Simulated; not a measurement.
# Sc2N2O: from a guess to a relaxed structure, part 2 of 3

Where does this trial cell of Sc2N2O go when cell and atoms are let free?

DFT PBE, scalar-relativistic, plane waves, PAW.

## (5) Relaxation on the finer mesh

The end of the coarse run is made exact in the group found at a tolerance of 0.06 Å and reduced to its primitive cell.

input.yaml reads:

```yaml
crystal:
  lattice:
    - [3.4381949157, 0.0, 0.0]
    - [-1.7190974578, 2.9775641401, 0.0]
    - [0.0, 0.0, 5.7439261542]
  atoms:
    - { symbol: Sc, position: [0.3333333333, 0.6666666667, 0.7444496814] }
    - { symbol: Sc, position: [0.6666666667, 0.3333333333, 0.2555503186] }
    - { symbol: "N", position: [0.3333333333, 0.6666666667, 0.1381829427], spin: 0.78 }
    - { symbol: "N", position: [0.6666666667, 0.3333333333, 0.8618170573], spin: 0.78 }
    - { symbol: O, position: [0.0, 0.0, 0.5], spin: 0.19 }
basis:
  ecutwfc: 420
kpoints:
  mp_grid: { grid: [12, 12, 8] }
hamiltonian:
  xc: pbe
scf:
  occupations: { method: gaussian, width: 0.1 }
output:
  forces: true
  stress: true
  eigenvalues: true
  populations: true
magnetization:
  spin_polarized: true
relax:
  adjacent_minimum: "off"
  f_tol: 0.01
  max_steps: 80
  cell: { stress_tol: 0.05 }
```

Launch:

```console
$ dft run input.yaml --threads 1 --pin off --max-ram 2560MiB --backend cpu --events-out ev --progress --plain --runs-dir out
```

Output:

```text
Warning: RAYON_NUM_THREADS=1 ignored (pool sized by the plan → 1); use --threads N
Engine: dft, x86_64-unknown-linux-gnu
Pseudopotentials: kind: paw
Pseudopotential: Sc, paw, valence charge 11, recommended cutoff 420 eV (normal), Sc.paw
Pseudopotential: N, paw, valence charge 5, recommended cutoff 420 eV (normal), N.paw
Pseudopotential: O, paw, valence charge 6, recommended cutoff 420 eV (normal), O.paw
Functional definition: PBE
  parameter kappa = 0.804
  parameter beta = 0.06672455060314922
  exchange = pbe_x(kappa = kappa, mu = beta*pi^2/3)
  correlation = pbe_c(beta = beta)
Crystal: 5 atoms, lattice volume = 58.803 Å³
Basis set: ecut = 420 eV, 1123 PW (Γ), exchange–correlation on 48×48×80 points (8 copies of the dense FFT grid, shifted against one another)
Bands: 25, of which v1, the nominal top of the filled ones, is band 19 counted from 1 (18 counted from 0)
Symmetry: 12 space group operations
Space group: P-3m1 (ITA 164), of the structure as read, at distance tolerance 3.9e-5 Å
Magnetic group: BNS 164.85 (UNI 1315), of the structure as read, at distance tolerance 3.9e-5 Å
k-points: 131 of 1152
Non-local potential: Sc, projectors of the file, l = 0: 3, l = 1: 2, l = 2: 3, l = 3: 1
Non-local potential: N, projectors of the file, l = 0: 2, l = 1: 2, l = 2: 1
Non-local potential: O, projectors of the file, l = 0: 2, l = 1: 2, l = 2: 1
PAW form: soft (Blöchl's): semilocal exchange-correlation on the pseudo side does not see the compensation charge
PAW one-centre angular grid: Sc, 590 points (default); XC on 64 Gauss nodes
PAW one-centre angular grid: N, 110 points (default); XC on 64 Gauss nodes
PAW one-centre angular grid: O, 110 points (default); XC on 64 Gauss nodes
Initial density: superposition of atomic densities (chi_scale 0.1, normalization cell, long waves kept (reshape's long-wave potential 0.05 eV rms))
Starting moments: Σ|m| = 1.75 μB on 3 of 5 sites
Initial wavefunctions: pseudopotential atomic-orbital guess
Functional: x = pbe(κ = 0.804, μ = 0.2195149727645171), c = pbe(β = 0.06672455060314922)
SCF iter   1: F=—  HF=-5605.426516 eV  |F-HF|=—  |Δ(HF+E_count)|=         —  Δρ=4.90e-2 (↑4.67e-2 ↓4.90e-2)  dr2=6.86e0  dr2_m=1.27e-2  M=1.499 μB ∫|m|=1.508 μB  β_m=0.30  ethr=3.10e-3  ⟨swp⟩=4.0  Hψ=22978  notcnv=0
Mixer restart at iter 1: flushing history
preconditioner: auto → Kerker (q_TF=auto, 2.537 Å⁻¹)  [metal: Δε(μ)=0.001 eV  Ē_g=8.274 eV  σ=0.100 eV  W_gap=0.01  n_scr=22 (ndim 8)  ℏωp=22.7 eV  f_vac=0.000  D(μ)=3.56/eV (n_scr^D=36)]
spin=Collinear: Kerker preconditioning applied to the charge; magnetization (m = ρ↑ − ρ↓) channel mixes plain (no charge-response kernel on spin).
SCF iter   2: F=—  HF=-5607.266383 eV  |F-HF|=—  |Δ(HF+E_count)|=    1.84e0  Δρ=2.72e-2 (↑2.41e-2 ↓2.72e-2)  dr2=2.93e0  dr2_m=1.16e-2  M=1.572 μB ∫|m|=1.583 μB  β_m=0.46  ethr=3.10e-3  ⟨swp⟩=2.0  Hψ=12809  notcnv=0  defer=291
SCF iter   3: F=—  HF=-5610.614595 eV  |F-HF|=—  |Δ(HF+E_count)|=    3.35e0  Δρ=1.44e-2 (↑1.44e-2 ↓1.16e-2)  dr2=7.23e-1  dr2_m=1.00e-2  M=1.741 μB ∫|m|=1.756 μB  β_m=0.72  ethr=3.10e-3  ⟨swp⟩=2.0  Hψ=11053  notcnv=0  defer=295
SCF iter   4: F=—  HF=-5611.165403 eV  |F-HF|=—  |Δ(HF+E_count)|=   5.51e-1  Δρ=6.99e-3 (↑6.99e-3 ↓6.51e-3)  dr2=1.04e-1  dr2_m=1.08e-2  M=1.936 μB ∫|m|=1.957 μB  β_m=0.81  ethr=1.90e-3  ⟨swp⟩=2.2  Hψ=11590  notcnv=0  defer=301
SCF iter   5: F=—  HF=-5611.197025 eV  |F-HF|=—  |Δ(HF+E_count)|=         —  Δρ=2.95e-3 (↑2.31e-3 ↓2.95e-3)  dr2=8.15e-3  dr2_m=2.10e-3  M=1.974 μB ∫|m|=2.000 μB  β_m=0.81  ethr=2.75e-4  ⟨swp⟩=2.0  Hψ=10738  notcnv=0  defer=300
Mixer restart at iter 5: flushing history
SCF iter   6: F=—  HF=-5611.198962 eV  |F-HF|=—  |Δ(HF+E_count)|=   1.94e-3  Δρ=1.27e-3 (↑1.27e-3 ↓1.14e-3)  dr2=2.48e-3  dr2_m=3.35e-4  M=1.973 μB ∫|m|=1.999 μB  β_m=0.90  ethr=2.15e-5  ⟨swp⟩=1.5  Hψ=7939  notcnv=0  defer=300
SCF iter   7: F=—  HF=-5611.199933 eV  |F-HF|=—  |Δ(HF+E_count)|=   9.71e-4  Δρ=3.77e-4 (↑3.77e-4 ↓3.30e-4)  dr2=4.87e-4  dr2_m=1.34e-5  M=1.973 μB ∫|m|=1.999 μB  β_m=0.95  ethr=6.52e-6  ⟨swp⟩=2.0  Hψ=9345  notcnv=0  defer=297
SCF iter   8: F=—  HF=-5611.199894 eV  |F-HF|=—  |Δ(HF+E_count)|=   3.87e-5  Δρ=1.43e-4 (↑1.43e-4 ↓1.40e-4)  dr2=1.74e-4  dr2_m=2.68e-7  M=1.973 μB ∫|m|=1.999 μB  β_m=0.98  ethr=1.28e-6  ⟨swp⟩=2.0  Hψ=8791  notcnv=0  defer=297
SCF iter   9: F=—  HF=-5611.199851 eV  |F-HF|=—  |Δ(HF+E_count)|=   4.37e-5  Δρ=1.46e-4 (↑8.02e-5 ↓1.46e-4)  dr2=2.20e-5  dr2_m=1.38e-6  M=1.973 μB ∫|m|=1.999 μB  β_m=0.99  ethr=4.58e-7  ⟨swp⟩=2.0  Hψ=8805  notcnv=0  defer=297
SCF iter  10: F=—  HF=-5611.199767 eV  |F-HF|=—  |Δ(HF+E_count)|=   8.41e-5  Δρ=2.94e-5 (↑2.94e-5 ↓2.06e-5)  dr2=1.91e-6  dr2_m=2.95e-8  M=1.973 μB ∫|m|=1.999 μB  β_m=0.98  ethr=5.78e-8  ⟨swp⟩=2.0  Hψ=9476  notcnv=0  defer=297
SCF iter  11: F=—  HF=-5611.199767 eV  |F-HF|=—  |Δ(HF+E_count)|=   4.09e-7  Δρ=1.36e-5 (↑1.08e-5 ↓1.36e-5)  dr2=6.32e-7  dr2_m=4.28e-9  M=1.973 μB ∫|m|=1.999 μB  β_m=0.99  ethr=5.03e-9  ⟨swp⟩=2.0  Hψ=9198  notcnv=0  defer=297
SCF iter  12: F=—  HF=-5611.199767 eV  |F-HF|=—  |Δ(HF+E_count)|=   2.11e-7  Δρ=4.17e-6 (↑3.22e-6 ↓4.17e-6)  dr2=3.47e-8  dr2_m=5.96e-10  M=1.973 μB ∫|m|=1.999 μB  β_m=0.99  ethr=1.66e-9  ⟨swp⟩=2.0  Hψ=8771  notcnv=0  defer=297
SCF iter  13: F=-5611.199767 eV  HF=-5611.199767 eV  |F-HF|=3.47e-9  |Δ(HF+E_count)|=   2.68e-8  Δρ=1.87e-6 (↑1.70e-6 ↓1.87e-6)  dr2=6.21e-9  dr2_m=3.20e-10  M=1.973 μB ∫|m|=1.999 μB  ethr=9.12e-11  ⟨swp⟩=6.8  Hψ=23058  notcnv=0
SCF 1 converged in 13 iterations: F = -5611.199767 eV  dr2 = 6.21e-9
relax step   1: F+E_penalty+E_count = -5611.19976715 eV  Δ(F+E_penalty+E_count) = +0.000e0 eV  max|allowed force component| = 4.087e-2 eV/Å  Δτ_max = 0.0000 Å  P = +0.173 GPa  Ω = 58.803 Å³  (13 SCF iters, dr2 threshold 1.00e-7 eV, accepted)
Crystal: 5 atoms, lattice volume = 58.885 Å³
Initial density: handed on by an earlier stage of this run
Starting moments: Σ|m| = 1.75 μB on 3 of 5 sites; this step starts from the density that it was given
Initial wavefunctions: those handed on with the density
iter 1 solved again at ethr=4.70e-7 eV; its pass at ethr=3.10e-3 eV (dr2=1.79e-4 eV) is discarded
SCF iter   1: F=—  HF=-5611.199960 eV  |F-HF|=—  |Δ(HF+E_count)|=         —  Δρ=3.51e-4 (↑1.96e-4 ↓3.51e-4)  dr2=1.77e-4  dr2_m=1.54e-5  M=1.974 μB ∫|m|=2.000 μB  β_m=0.65  ethr=4.70e-7  ⟨swp⟩=2.0  Hψ=36125  notcnv=0
preconditioner: auto → Kerker (q_TF=auto, 2.349 Å⁻¹)  [metal: Δε(μ)=0.007 eV  Ē_g=16.662 eV  σ=0.100 eV  W_gap=0.04  n_scr=10 (ndim 8)  ℏωp=28.2 eV  f_vac=0.002  D(μ)=1.82/eV (n_scr^D=10)]
spin=Collinear: Kerker preconditioning applied to the charge; magnetization (m = ρ↑ − ρ↓) channel mixes plain (no charge-response kernel on spin).
SCF iter   2: F=—  HF=-5611.199981 eV  |F-HF|=—  |Δ(HF+E_count)|=   2.16e-5  Δρ=1.60e-4 (↑1.21e-4 ↓1.60e-4)  dr2=4.37e-5  dr2_m=6.02e-6  M=1.973 μB ∫|m|=2.000 μB  β_m=0.65  ethr=4.66e-7  ⟨swp⟩=2.1  Hψ=8468  notcnv=0
SCF iter   3: F=—  HF=-5611.199974 eV  |F-HF|=—  |Δ(HF+E_count)|=   7.35e-6  Δρ=5.07e-5 (↑5.07e-5 ↓3.54e-5)  dr2=9.26e-6  dr2_m=3.74e-7  M=1.973 μB ∫|m|=1.999 μB  β_m=0.75  ethr=1.15e-7  ⟨swp⟩=2.0  Hψ=8302  notcnv=0
SCF iter   4: F=—  HF=-5611.199972 eV  |F-HF|=—  |Δ(HF+E_count)|=   1.93e-6  Δρ=2.23e-5 (↑2.13e-5 ↓2.23e-5)  dr2=1.22e-6  dr2_m=6.15e-8  M=1.973 μB ∫|m|=1.999 μB  β_m=0.83  ethr=2.44e-8  ⟨swp⟩=2.0  Hψ=8557  notcnv=0
SCF iter   5: F=—  HF=-5611.199973 eV  |F-HF|=—  |Δ(HF+E_count)|=   5.21e-7  Δρ=1.30e-5 (↑7.91e-6 ↓1.30e-5)  dr2=2.86e-7  dr2_m=2.53e-8  M=1.973 μB ∫|m|=1.999 μB  β_m=0.92  ethr=3.21e-9  ⟨swp⟩=2.0  Hψ=9191  notcnv=0
SCF iter   6: F=-5611.199973 eV  HF=-5611.199973 eV  |F-HF|=1.95e-7  |Δ(HF+E_count)|=   5.07e-8  Δρ=1.04e-5 (↑8.35e-6 ↓1.04e-5)  dr2=2.22e-7  dr2_m=1.80e-9  M=1.973 μB ∫|m|=1.999 μB  ethr=7.54e-10  ⟨swp⟩=2.0  Hψ=20146  notcnv=0
SCF 2 converged in 6 iterations: F = -5611.199973 eV  dr2 = 2.22e-7
relax step   2: F+E_penalty+E_count = -5611.19997258 eV  Δ(F+E_penalty+E_count) = -2.054e-4 eV  max|allowed force component| = 2.702e-2 eV/Å  Δτ_max = 0.0022 Å  P = +0.001 GPa  Ω = 58.885 Å³  energy of the carried Pulay correction = -2.604e-4 eV  (6 SCF iters, dr2 threshold 3.39e-7 eV, accepted)
Crystal: 5 atoms, lattice volume = 58.836 Å³
iter 1 solved again at ethr=4.25e-6 eV; its pass at ethr=3.10e-3 eV (dr2=1.61e-3 eV) is discarded
SCF iter   1: F=—  HF=-5611.200343 eV  |F-HF|=—  |Δ(HF+E_count)|=         —  Δρ=8.46e-4 (↑5.70e-4 ↓8.46e-4)  dr2=1.64e-3  dr2_m=5.17e-5  M=1.975 μB ∫|m|=2.002 μB  β_m=0.65  ethr=4.25e-6  ⟨swp⟩=2.1  Hψ=36203  notcnv=0
preconditioner: auto → Kerker (q_TF=auto, 2.349 Å⁻¹)  [metal: Δε(μ)=0.004 eV  Ē_g=16.666 eV  σ=0.100 eV  W_gap=0.02  n_scr=10 (ndim 8)  ℏωp=28.2 eV  f_vac=0.001  D(μ)=1.83/eV (n_scr^D=10)]
spin=Collinear: Kerker preconditioning applied to the charge; magnetization (m = ρ↑ − ρ↓) channel mixes plain (no charge-response kernel on spin).
SCF iter   2: F=—  HF=-5611.200460 eV  |F-HF|=—  |Δ(HF+E_count)|=   1.18e-4  Δρ=3.30e-4 (↑3.12e-4 ↓3.30e-4)  dr2=3.45e-4  dr2_m=2.09e-5  M=1.975 μB ∫|m|=2.002 μB  β_m=0.60  ethr=4.25e-6  ⟨swp⟩=2.0  Hψ=8661  notcnv=0
SCF iter   3: F=—  HF=-5611.200372 eV  |F-HF|=—  |Δ(HF+E_count)|=   8.86e-5  Δρ=1.39e-4 (↑1.39e-4 ↓1.01e-4)  dr2=8.85e-5  dr2_m=1.94e-6  M=1.975 μB ∫|m|=2.002 μB  β_m=0.73  ethr=9.08e-7  ⟨swp⟩=2.4  Hψ=8495  notcnv=0
SCF iter   4: F=—  HF=-5611.200352 eV  |F-HF|=—  |Δ(HF+E_count)|=   2.01e-5  Δρ=6.36e-5 (↑5.31e-5 ↓6.36e-5)  dr2=8.33e-6  dr2_m=4.90e-7  M=1.974 μB ∫|m|=2.001 μB  β_m=0.86  ethr=2.33e-7  ⟨swp⟩=2.0  Hψ=8564  notcnv=0
SCF iter   5: F=—  HF=-5611.200355 eV  |F-HF|=—  |Δ(HF+E_count)|=   2.82e-6  Δρ=3.15e-5 (↑1.86e-5 ↓3.15e-5)  dr2=1.71e-6  dr2_m=1.25e-7  M=1.974 μB ∫|m|=2.001 μB  β_m=0.93  ethr=2.19e-8  ⟨swp⟩=2.0  Hψ=9187  notcnv=0
SCF iter   6: F=—  HF=-5611.200354 eV  |F-HF|=—  |Δ(HF+E_count)|=   1.90e-7  Δρ=1.88e-5 (↑1.88e-5 ↓1.36e-5)  dr2=4.58e-7  dr2_m=4.69e-9  M=1.974 μB ∫|m|=2.001 μB  β_m=0.84  ethr=4.51e-9  ⟨swp⟩=2.0  Hψ=9454  notcnv=0
SCF iter   7: F=—  HF=-5611.200355 eV  |F-HF|=—  |Δ(HF+E_count)|=   2.37e-7  Δρ=3.53e-6 (↑2.45e-6 ↓3.53e-6)  dr2=3.28e-8  dr2_m=1.14e-9  M=1.974 μB ∫|m|=2.001 μB  β_m=0.92  ethr=1.20e-9  ⟨swp⟩=2.0  Hψ=9392  notcnv=0
SCF iter   8: F=-5611.200355 eV  HF=-5611.200355 eV  |F-HF|=6.85e-10  |Δ(HF+E_count)|=   9.92e-9  Δρ=1.01e-6 (↑1.01e-6 ↓9.87e-7)  dr2=3.31e-9  dr2_m=2.77e-11  M=1.974 μB ∫|m|=2.001 μB  ethr=8.64e-11  ⟨swp⟩=1.4  Hψ=16818  notcnv=0
SCF 3 converged in 8 iterations: F = -5611.200355 eV  dr2 = 3.31e-9
relax step   3: F+E_penalty+E_count = -5611.20035463 eV  Δ(F+E_penalty+E_count) = -3.821e-4 eV  max|allowed force component| = 2.767e-2 eV/Å  Δτ_max = 0.0052 Å  P = +0.197 GPa  Ω = 58.836 Å³  energy of the carried Pulay correction = -1.058e-4 eV  (8 SCF iters, dr2 threshold 1.94e-7 eV, accepted)
[... 11 lines left out ...]
relax step   4: F+E_penalty+E_count = -5611.20016929 eV  Δ(F+E_penalty+E_count) = +1.853e-4 eV  max|allowed force component| = 1.825e-2 eV/Å  Δτ_max = 0.0025 Å  P = -0.093 GPa  Ω = 58.913 Å³  energy of the carried Pulay correction = -3.514e-4 eV  (6 SCF iters, dr2 threshold 1.29e-7 eV, accepted)
[... 10 lines left out ...]
relax step   5: F+E_penalty+E_count = -5611.20027333 eV  Δ(F+E_penalty+E_count) = -1.040e-4 eV  max|allowed force component| = 2.432e-3 eV/Å  Δτ_max = 0.0007 Å  P = +0.012 GPa  Ω = 58.892 Å³  energy of the carried Pulay correction = -2.837e-4 eV  (5 SCF iters, dr2 threshold 5.40e-8 eV, accepted)
Initial wavefunctions: pseudopotential atomic-orbital guess (no wavefunctions were taken with the density)
iter 1 solved again at ethr=2.56e-8 eV; its pass at ethr=3.10e-3 eV (dr2=9.74e-6 eV) is discarded
SCF iter   1: F=—  HF=-5611.200578 eV  |F-HF|=—  |Δ(HF+E_count)|=         —  Δρ=2.33e-5 (↑2.33e-5 ↓1.88e-5)  dr2=1.09e-7  dr2_m=7.29e-9  M=1.974 μB ∫|m|=2.001 μB  β_m=0.65  ethr=2.56e-8  ⟨swp⟩=3.0  Hψ=43467  notcnv=0
spin=Collinear: Kerker preconditioning applied to the charge; magnetization (m = ρ↑ − ρ↓) channel mixes plain (no charge-response kernel on spin).
SCF iter   2: F=—  HF=-5611.200581 eV  |F-HF|=—  |Δ(HF+E_count)|=   3.73e-6  Δρ=9.17e-6 (↑9.17e-6 ↓7.25e-6)  dr2=2.75e-8  dr2_m=9.61e-10  M=1.974 μB ∫|m|=2.001 μB  β_m=0.54  ethr=2.87e-10  ⟨swp⟩=2.0  Hψ=9485  notcnv=0
SCF iter   3: F=—  HF=-5611.200582 eV  |F-HF|=—  |Δ(HF+E_count)|=   4.62e-7  Δρ=4.43e-6 (↑4.43e-6 ↓3.63e-6)  dr2=6.19e-9  dr2_m=2.31e-10  M=1.974 μB ∫|m|=2.001 μB  β_m=0.71  ethr=7.25e-11  ⟨swp⟩=2.0  Hψ=9184  notcnv=0
SCF iter   4: F=—  HF=-5611.200582 eV  |F-HF|=—  |Δ(HF+E_count)|=   1.34e-7  Δρ=4.94e-7 (↑4.10e-7 ↓4.94e-7)  dr2=8.25e-10  dr2_m=2.48e-11  M=1.974 μB ∫|m|=2.001 μB  β_m=0.86  ethr=1.63e-11  ⟨swp⟩=2.0  Hψ=9452  notcnv=0
SCF iter   5: F=—  HF=-5611.200582 eV  |F-HF|=—  |Δ(HF+E_count)|=   4.94e-8  Δρ=2.19e-7 (↑1.81e-7 ↓2.19e-7)  dr2=1.51e-10  dr2_m=9.87e-13  M=1.974 μB ∫|m|=2.001 μB  β_m=0.89  ethr=2.17e-12  ⟨swp⟩=2.0  Hψ=8345  notcnv=0
SCF iter   6: F=—  HF=-5611.200582 eV  |F-HF|=—  |Δ(HF+E_count)|=  2.00e-11  Δρ=1.06e-7 (↑1.06e-7 ↓7.03e-8)  dr2=1.85e-11  dr2_m=8.96e-13  M=1.974 μB ∫|m|=2.001 μB  β_m=0.90  ethr=1.00e-12  ⟨swp⟩=2.0  Hψ=8807  notcnv=0
SCF iter   7: F=-5611.200582 eV  HF=-5611.200582 eV  |F-HF|=9.09e-13  |Δ(HF+E_count)|=  1.82e-12  Δρ=2.97e-8 (↑2.24e-8 ↓2.97e-8)  dr2=1.25e-12  dr2_m=4.52e-14  M=1.974 μB ∫|m|=2.001 μB  ethr=1.00e-12  ⟨swp⟩=2.0  Hψ=17204  notcnv=0
SCF 6 converged in 7 iterations: F = -5611.200582 eV  dr2 = 1.25e-12
relax step   6: F+E_penalty+E_count = -5611.20058189 eV  Δ(F+E_penalty+E_count) = -3.086e-4 eV  max|allowed force component| = 2.274e-3 eV/Å  Δτ_max = 0.0000 Å  P = +0.021 GPa  Ω = 58.892 Å³  stress off target by 4.13e-2 GPa  SCF on the basis re-selected at this cell (its energy is not comparable with the rows above)  (7 SCF iters)
basis re-selected at this cell: Δ(F+E_penalty+E_count) = -3.086e-4 eV, ΔP = +0.009 GPa vs the last step (what re-selecting the basis moved, of the pressure what is left beyond the Pulay correction that the steps carried, after the strain that the cell walked since its last selection, with what the two solves' SCF thresholds leave and, on support functions, any second-order correction that the steps lacked; it is no measure of the basis error at this ecutwfc). This SCF's stress stands 4.13e-2 GPa from its target on what of the cell is left free (relax.cell.stress_tol is 5.00e-2 GPa) and its largest allowed force component is 2.27e-3 eV/Å (relax.f_tol is 1.00e-2 eV/Å): within both
SCF converged after 7 iterations
Magnetization: 1.9741 μB (19.9870 up, 18.0130 down)
Absolute magnetization: 2.0027 μB (∫|ρ↑−ρ↓|, with the PAW one-centre terms)
Spin contamination: 0.0141 ħ² per cell (⟨S²⟩ above its minimum at these occupations)
Per-site moments (μB) at R_I (Å): [(0.04077537079948887, 0.8654409179980562), (0.04077537079948899, 0.865440917998056), (0.7043009921263574, 0.865440917998056), (0.7043009921263577, 0.8654409179980562), (0.19009501107423285, 1.0048177733356767)]
Free energy (F): -5611.200582 eV
Harris-Foulkes:  -5611.200582 eV  (|F-HF|=9.09e-13)
Internal energy: -5611.191453 eV  (E = F + TS)
E sigma→0 (E₀):  -5611.196017 eV
Entropy (-TS):   -0.009129 eV (-1.826 meV/atom)
Fermi energy:    9.691498 eV
--- Per-component energies (eV) ---
  E_band       = -261.395973
  E_kinetic    = 957.987283
  E_local      = -2075.838996  (includes V_loc(G=0)·N_el)
  E_nonlocal   = 300.412168
  E_hartree    = 682.954020
  E_xc         = -404.987141
  E_vxc        = -508.307683  (∫ρ·V_xc dr)
  E_paw        = -2320.388299  (= ΣΔE_a)
  E_vpaw       = -301.559410  (= ΣTr[D̂ρ^β])
  E_aug_tail   = 0.002620  (compensation charges beyond the density's cutoff)
  E_ewald      = -2751.333109
  E_smearing   = -0.009129  (= −TS)
  E_closure    = 0.000000  (closes the sum)
  Σ components = -5611.200582   (vs F -5611.200582, Δ=0.00e0)
--- Forces (eV/Å), atoms counted from 1 ---
  atom   1  Sc    -0.00000000    -0.00000000     0.00049936
  atom   2  Sc     0.00000000     0.00000000    -0.00049936
  atom   3  N     -0.00000000    -0.00000000    -0.00227374
  atom   4  N      0.00000000     0.00000000     0.00227374
  atom   5  O      0.00000000     0.00000000     0.00000000
  max |Σ_I F_I| component: 1.85e-17 eV/Å
--- Stress (GPa, compression-positive) ---
        0.041280       0.000000       0.000000
        0.000000       0.041280       0.000000
        0.000000       0.000000      -0.018474
  P = ⅓ Tr σ = 0.0214 GPa (0.214 kbar)
--- Band table (eV; the first three rows and the last of 262) ---
  k-point 0 ↑: bands = ["-38.2748", "-38.2409", "-17.1818", "-16.8369", "-16.8140", "-16.8140", "-16.7778", "-16.7778", "-7.3987", "-4.0562", "-2.7720", "6.2146", "6.6422", "6.6422", "6.6511", "6.8608", "6.8608", "8.8015", "8.8015", "9.9168", "13.1649", "13.1649", "13.2411", "14.4884", "14.4884"]
  k-point 1 ↑: bands = ["-38.2735", "-38.2422", "-17.1695", "-16.8506", "-16.8127", "-16.8127", "-16.7791", "-16.7791", "-7.3881", "-4.0880", "-2.7405", "5.9369", "6.4876", "6.4876", "6.9618", "7.0569", "7.0569", "8.7569", "8.7569", "9.7754", "13.2128", "13.2128", "13.3268", "14.4154", "14.4154"]
  k-point 2 ↑: bands = ["-38.2699", "-38.2459", "-17.1345", "-16.8889", "-16.8090", "-16.8090", "-16.7828", "-16.7828", "-7.3621", "-4.1605", "-2.6689", "5.5903", "6.3138", "6.3138", "7.3465", "7.3465", "7.4138", "8.6341", "8.6341", "9.4337", "13.3366", "13.3366", "13.4937", "14.2438", "14.2438"]
  k-point 130 ↓: bands = ["-38.1782", "-38.1782", "-17.0424", "-17.0424", "-16.9328", "-16.9050", "-16.8286", "-16.8286", "-6.7667", "-1.8370", "-1.8370", "5.8918", "5.8918", "6.4456", "7.4581", "8.6422", "8.6422", "9.6978", "9.6978", "9.9567", "13.5288", "13.8188", "14.7047", "14.7377", "14.7377"]
--- Relaxed structure (5 steps of the walk, 5 accepted, 1 SCFs on fresh bases) ---
  F+E_penalty+E_count = -5611.20058189 eV   max|allowed force component| = 2.274e-3 eV/Å   (the final SCF, on the basis selected at the relaxed cell)
  cell:  # Å, volume = 58.8918 Å³
    - [3.4484590732450995, -2.8953667389069343e-11, -3.7127850364004573e-19]
    - [-1.7242295365974751, 2.986453161355675, 1.856392518200297e-19]
    - [-6.202662617622868e-19, 5.2088721609198036e-30, 5.718398327788269]
  atoms:
    - { symbol: Sc, position: [0.3333333333333333, 0.6666666666666666, 0.7454325230985649] }
    - { symbol: Sc, position: [0.6666666666666666, 0.33333333333333337, 0.25456747690143483] }
    - { symbol: N, position: [0.3333333333333333, 0.6666666666666666, 0.13885822963634228] }
    - { symbol: N, position: [0.6666666666666666, 0.33333333333333337, 0.8611417703636576] }
    - { symbol: O, position: [2.407412430484045e-34, -6.791546198004612e-35, 0.4999999999999999] }
--- Löwdin populations: 5 sites ---
  site symbol       q [e]    m [muB]
     0     Sc      9.9905     0.0360
     1     Sc      9.9905     0.0360
     2      N      5.5651     0.8502
     3      N      5.5651     0.8502
     4      O      6.7830     0.1991
  spilling = 0.002789 (of n_electrons = 38.000000)
```

It took 2.4 min on 1 thread of Intel Xeon Platinum 8259CL at 2.50GHz (Skylake/Cascade Lake), shared host; peak memory 0.65 GiB.

The steps of the relaxation:

```csv
step,E - E(step 1) (eV/cell),largest force component (eV/Å),pressure (GPa),volume (Å³)
1,0.0000,0.0409,0.17,58.80
2,-0.0002,0.0270,0.00,58.88
3,-0.0006,0.0277,0.20,58.84
4,-0.0004,0.0182,-0.09,58.91
5,-0.0005,0.0024,0.01,58.89
6,-0.0008,0.0023,0.02,58.89
```

Step 1 is the start. Step 6 repeats the geometry before it on a plane-wave basis chosen anew for that cell, so its energy need not be comparable with the rows above.

|  | before | after | change |
| --- | --- | --- | --- |
| a (Å) | 3.438 | 3.448 | +0.3 % |
| b (Å) | 3.438 | 3.448 | +0.3 % |
| c (Å) | 5.744 | 5.718 | -0.4 % |
| volume (Å³/atom) | 11.76 | 11.78 | +0.2 % |
| shortest distance (Å) | 2.096 | 2.098 | +0.1 % |
| space group (0.01 Å) | P-3m1 | P-3m1 | same |

Forces and stress were held to the start's 12 operations: a distortion of lower symmetry was not tested.

Per atom:

```csv
atom,moment in the atom's sphere (μB),Löwdin electrons
Sc1,0.04,9.99
Sc2,0.04,9.99
N3,0.70,5.56
N4,0.70,5.56
O5,0.19,6.78
```

(Continued in part 3 of 3.)
